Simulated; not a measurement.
# TaC: response to strain

Aim: deform TaC (equal xx and yy strain of -3 %) and compute stress, forces and field gradients with LAPW, PAW and all-electron datasets made for the crystal.

Computed with an electronic-structure code (DFT PBEsol, scalar-relativistic, unless a step's input says otherwise).

## 1. The system as given

The structure is cubic, space group Fm-3m (No. 225). The conventional cell has a = 4.454 Å, b = 4.454 Å, c = 4.454 Å, α = 90.00°, β = 90.00°, γ = 90.00°. Ta (site symmetry m-3m) is surrounded by 6 C at 2.23 Å. C (site symmetry m-3m) is surrounded by 6 Ta at 2.23 Å.

Coordinates:

```
Ta C
1.0
     0.00000    2.22700    2.22700
     2.22700    0.00000    2.22700
     2.22700    2.22700    0.00000
Ta C
1 1
Direct
  0.00000 0.00000 0.00000
  0.50000 0.50000 0.50000
```

Atoms are numbered in the order of the input: Ta1, C2.

## 2. The deformed structure

Space group Fm-3m before, I4/mmm after.

## 3. Full-potential LAPW

File input.yaml:

```yaml
crystal:
  lattice:
    - [0.0, 2.16019, 2.227]
    - [2.16019, 0.0, 2.227]
    - [2.16019, 2.16019, 0.0]
  atoms:
    - { symbol: Ta, position: [0.0, 0.0, 0.0] }
    - { symbol: C, position: [0.5, 0.5, 0.5] }
kpoints:
  mp_grid: { grid: [13, 13, 13] }
  band_path:
    path:
      - [0.0, 0.0, 0.0]
      - [0.0, 0.5, 0.5]
      - [0.25, 0.75, 0.5]
      - [0.0, 0.5, 0.0]
      - [0.0, 0.0, 0.0]
      - [0.5, 0.5, 0.0]
      - [0.3676125, 0.6323875, 0.0]
      - [-0.3676125, 0.3676125, 0.0]
      - [0.0, 0.0, 0.0]
    npoints: 5
scf:
  occupations: { method: fermi_dirac, width: 0.08 }
hamiltonian:
  xc: pbesol
  pseudopotentials: { kind: all_electron, lapw: { basis_error: 0.00025 } }
output:
  forces: true
  stress: true
  eigenvalues: true
```

Launch:

```
$ dft run input.yaml --threads 1 --pin off --max-ram 3072MiB --backend cpu --events-out ev --progress --plain --runs-dir out
```

Output (excerpt; [...] marks lines left out):

```text
LAPW: plane waves up to 10.384 Å⁻¹, error target 2.5e-4 eV per atom; small_component_spin mean_spin; C in spheres of 0.886 Å, 6 of its electrons in bands, Dirac shells []; Ta in spheres of 1.274 Å, 45 of its electrons in bands, Dirac shells []
[...]
Pseudopotentials: kind: all_electron
Pseudopotential: Ta, LAPW, valence charge 45, Koelling and Harmon's equation, gaussian nucleus
Pseudopotential: C, LAPW, valence charge 6, Koelling and Harmon's equation, gaussian nucleus
Functional definition: PBEsol
[...]
Crystal: 2 atoms, lattice volume = 20.784 Å³
Basis set: ecut = 410.8171599632539 eV, 395 PW (Γ), exchange–correlation at level 2
Bands: 31, of which v1, the nominal top of the filled ones, is band 26 counted from 1 (25 counted from 0)
Symmetry: 16 space group operations
Space group: I4/mmm (ITA 139), of the structure as read, at distance tolerance 2.7e-5 Å
k-points: 196 of 2197
[...]
SCF iter   1: F=—  HF=-425479.278747 eV  |F-HF|=—  |Δ(HF+E_count)|=         —  Δρ=1.44e-1  dr2=5.39e0  ethr=1.06e-2  ⟨swp⟩=2.0  Hψ=37689  notcnv=0
[...]
the basis was enlarged: its passes take 658.7 KiB over the memory plan, 1 of 1 planned eigensolver slots
[...]
SCF iter   9: F=-425477.259562 eV  HF=-425477.259562 eV  |F-HF|=2.65e-8  |Δ(HF+E_count)|=   1.56e-7  Δρ=1.34e-5  dr2=2.68e-8  ethr=2.02e-9  ⟨swp⟩=3.0  Hψ=18421  notcnv=0
[...]
NSCF: frozen V_eff on 41 k-points
SCF converged after 9 iterations
Free energy (F): -425477.259562 eV
[...]
E sigma→0 (E₀):  -425477.253915 eV
Entropy (-TS):   -0.011293 eV (-5.647 meV/atom)
Fermi energy:    26.678279 eV
[...]
--- Forces (eV/Å), atoms counted from 1 ---
  atom   1  Ta     0.00000000     0.00000000     0.00000000
  atom   2  C      0.00000000     0.00000000    -0.00000000
[...]
--- Stress (GPa, compression-positive) ---
       28.352293       0.000000       0.000000
        0.000000      28.352293       0.000000
        0.000000       0.000000       3.303186
  P = ⅓ Tr σ = 20.0026 GPa (200.026 kbar)
--- Band table (eV; the first three rows and the last of 196) ---
[...]
```

It took 54 s on 1 thread of Arm Neoverse V2, shared host; peak memory 0.82 GiB.

Result: pressure 20.00 GPa; no gap.

## 4. PAW with frozen cores

File input.yaml:

```yaml
crystal:
  lattice:
    - [0.0, 2.16019, 2.227]
    - [2.16019, 0.0, 2.227]
    - [2.16019, 2.16019, 0.0]
  atoms:
    - { symbol: Ta, position: [0.0, 0.0, 0.0] }
    - { symbol: C, position: [0.5, 0.5, 0.5] }
kpoints:
  mp_grid: { grid: [13, 13, 13] }
scf:
  occupations: { method: fermi_dirac, width: 0.08 }
hamiltonian:
  xc: pbesol
  pseudopotentials: { kind: paw }
output:
  forces: true
  stress: true
  eigenvalues: true
  efg: { contact_densities: true }
```

Launch:

```
$ dft run input.yaml --threads 1 --pin off --max-ram 3072MiB --backend cpu --events-out ev --progress --plain --runs-dir out
```

Output (excerpt; [...] marks lines left out):

```text
Ta: output.efg is read without spin–orbit coupling, which moves field gradients at and beside such atoms by some per cent and up to a factor of two; PAW files take it under magnetization.noncollinear and magnetization.spin_orbit
[...]
Pseudopotentials: kind: paw
Pseudopotential: Ta, paw, valence charge 13, recommended cutoff 420 eV (normal)
Pseudopotential: C, paw, valence charge 4, recommended cutoff 420 eV (normal)
[... 1 set-up line as earlier in the session ...]
[...]
Crystal: 2 atoms, lattice volume = 20.784 Å³
Basis set: ecut = 420 eV, 411 PW (Γ), exchange–correlation on 48×48×48 points (8 copies of the dense FFT grid, shifted against one another)
Bands: 13, of which v1, the nominal top of the filled ones, is band 9 counted from 1 (8 counted from 0)
[... 2 set-up lines as earlier in the session ...]
k-points: 196 of 2197
[...]
--- Forces (eV/Å), atoms counted from 1 ---
  atom   1  Ta    -0.00000000     0.00000000     0.00000000
  atom   2  C      0.00000000     0.00000000     0.00000000
[...]
--- Stress (GPa, compression-positive) ---
       28.861250       0.000000       0.000000
        0.000000      28.861250       0.000000
        0.000000       0.000000       3.568117
  P = ⅓ Tr σ = 20.4302 GPa (204.302 kbar)
--- PAW observables at the nuclei: V_zz in 10²¹ V/m², potentials from the cell's mean, atoms counted from 1 ---
  atom   1  Ta V_zz =   +15.753519   η = 0.0000   by run symmetry: allowed
            electrostatic potential = -14502.552710 V   contact ρ = 8144151.062458 e/Å³
  atom   2  C  V_zz =    +0.513895   η = 0.0000   by run symmetry: allowed
            electrostatic potential = -432.396253 V   contact ρ = 861.414582 e/Å³
--- Band table (eV; the first three rows and the last of 196) ---
  k-point 0: bands = ["-47.2775", "-13.5568", "-13.5354", "-13.5354", "6.0362", "19.4996", "19.8889", "19.8889", "20.6074", "20.8088", "20.8088", "21.6721", "22.1646"]
[...]
```

Wall time 3.8 s (1 thread of Arm Neoverse V2, shared host); peak memory 0.38 GiB.

Result: pressure 20.43 GPa; no gap; Vzz Ta1 15.75 (η = 0.00), C2 0.51 (η = 0.00) (10²¹ V/m²).

## 5. All-electron PAW on datasets made for the crystal

input.yaml, as its differences from that of step 4:

```diff
@@ -14,3 +14,3 @@
   xc: pbesol
-  pseudopotentials: { kind: paw }
+  pseudopotentials: { kind: all_electron, datasets: crystal }
 output:
```

Launch:

```
$ dft run input.yaml --threads 1 --pin off --max-ram 3072MiB --backend cpu --events-out ev --progress --plain --runs-dir out
```

Output (excerpt; [...] marks lines left out):

```text
[...]
band count auto-derived: 22 (N_el = 31.0; filled up to band 16; 20 by the electrons, moments and atoms)
Ta: output.efg is read without spin–orbit coupling, which moves field gradients at and beside such atoms by some per cent and up to a factor of two; PAW files take it under magnetization.noncollinear and magnetization.spin_orbit
[...]
[... 1 set-up line as earlier in the session ...]
Pseudopotential: Ta, paw, valence charge 27, recommended cutoff 480 eV (normal), Koelling and Harmon's equation, gaussian nucleus
Pseudopotential: C, paw, valence charge 4, recommended cutoff 480 eV (normal), Koelling and Harmon's equation, gaussian nucleus
[... 1 set-up line as earlier in the session ...]
[...]
Crystal: 2 atoms, lattice volume = 20.784 Å³
Basis set: ecut = 480 eV, 531 PW (Γ), exchange–correlation on 48×48×48 points (8 copies of the dense FFT grid, shifted against one another)
[...]
  atom   1  Ta    -0.00000000     0.00000000     0.00000000
  atom   2  C      0.00000000     0.00000000    -0.00000000
[...]
--- Stress (GPa, compression-positive) ---
       28.352437       0.000000       0.000000
        0.000000      28.352437       0.000000
        0.000000       0.000000       3.304050
  P = ⅓ Tr σ = 20.0030 GPa (200.030 kbar)
--- PAW observables at the nuclei: V_zz in 10²¹ V/m², potentials from the cell's mean, atoms counted from 1 ---
  atom   1  Ta V_zz =   +14.932309   η = 0.0000   by run symmetry: allowed
            electrostatic potential = -14499.473616 V   contact ρ = 8140171.493315 e/Å³
  atom   2  C  V_zz =    +0.522443   η = 0.0000   by run symmetry: allowed
            electrostatic potential = -431.582297 V   contact ρ = 861.560971 e/Å³
--- Band table (eV; the first three rows and the last of 196) ---
  k-point 0: bands = ["-41.8770", "-8.1489", "-8.1291", "-8.1291", "6.3690", "6.3801", "6.3818", "6.3818", "6.4388", "6.4416", "6.4416", "11.4703", "24.9321", "25.3217", "25.3217", "26.0522", "26.2543", "26.2543", "27.0997", "27.5900"]
[...]
```

It took 31 s on 1 thread of Arm Neoverse V2, shared host; peak memory 0.89 GiB.

Result: pressure 20.00 GPa; no gap; Vzz Ta1 14.93 (η = 0.00), C2 0.52 (η = 0.00) (10²¹ V/m²).

## 6. Stress and forces compared

Stress (GPa, compression positive):

| method | xx | yy | zz | yz | xz | xy |
| --- | --- | --- | --- | --- | --- | --- |
| LAPW | 28.35 | 28.35 | 3.30 | 0.00 | 0.00 | 0.00 |
| PAW | 28.86 | 28.86 | 3.57 | 0.00 | 0.00 | 0.00 |
| crystal datasets | 28.35 | 28.35 | 3.30 | 0.00 | 0.00 | 0.00 |

| method | pressure (GPa) | Vzz Ta1 (10²¹ V/m²) | Vzz C2 (10²¹ V/m²) | SCF cycles, all passes |
| --- | --- | --- | --- | --- |
| LAPW | 20.00 | – | – | 9 |
| PAW | 20.43 | 15.75 | 0.51 | 6 |
| crystal datasets | 20.00 | 14.93 | 0.52 | 10 |

## 7. Summary of results

```
                                 quantity                                              value
                                 pressure  LAPW 20.00, PAW 20.43, crystal datasets 20.00 GPa
largest shear or deviatoric stress (LAPW)                                          16.70 GPa
```

**Reading.** The largest part of the stress beyond the pressure is 16.70 GPa in size, in the zz component; the atoms are carried along and not relaxed. No run of the undeformed cell stands beside it, so the pressure holds what the given cell had before the change. PAW: stress within 0.51 GPa of LAPW. Crystal datasets: stress within 0.01 GPa of LAPW. Spin-orbit coupling is left out, though the cell holds Ta; in elements this heavy it can shift bands and gaps by tenths of an eV.
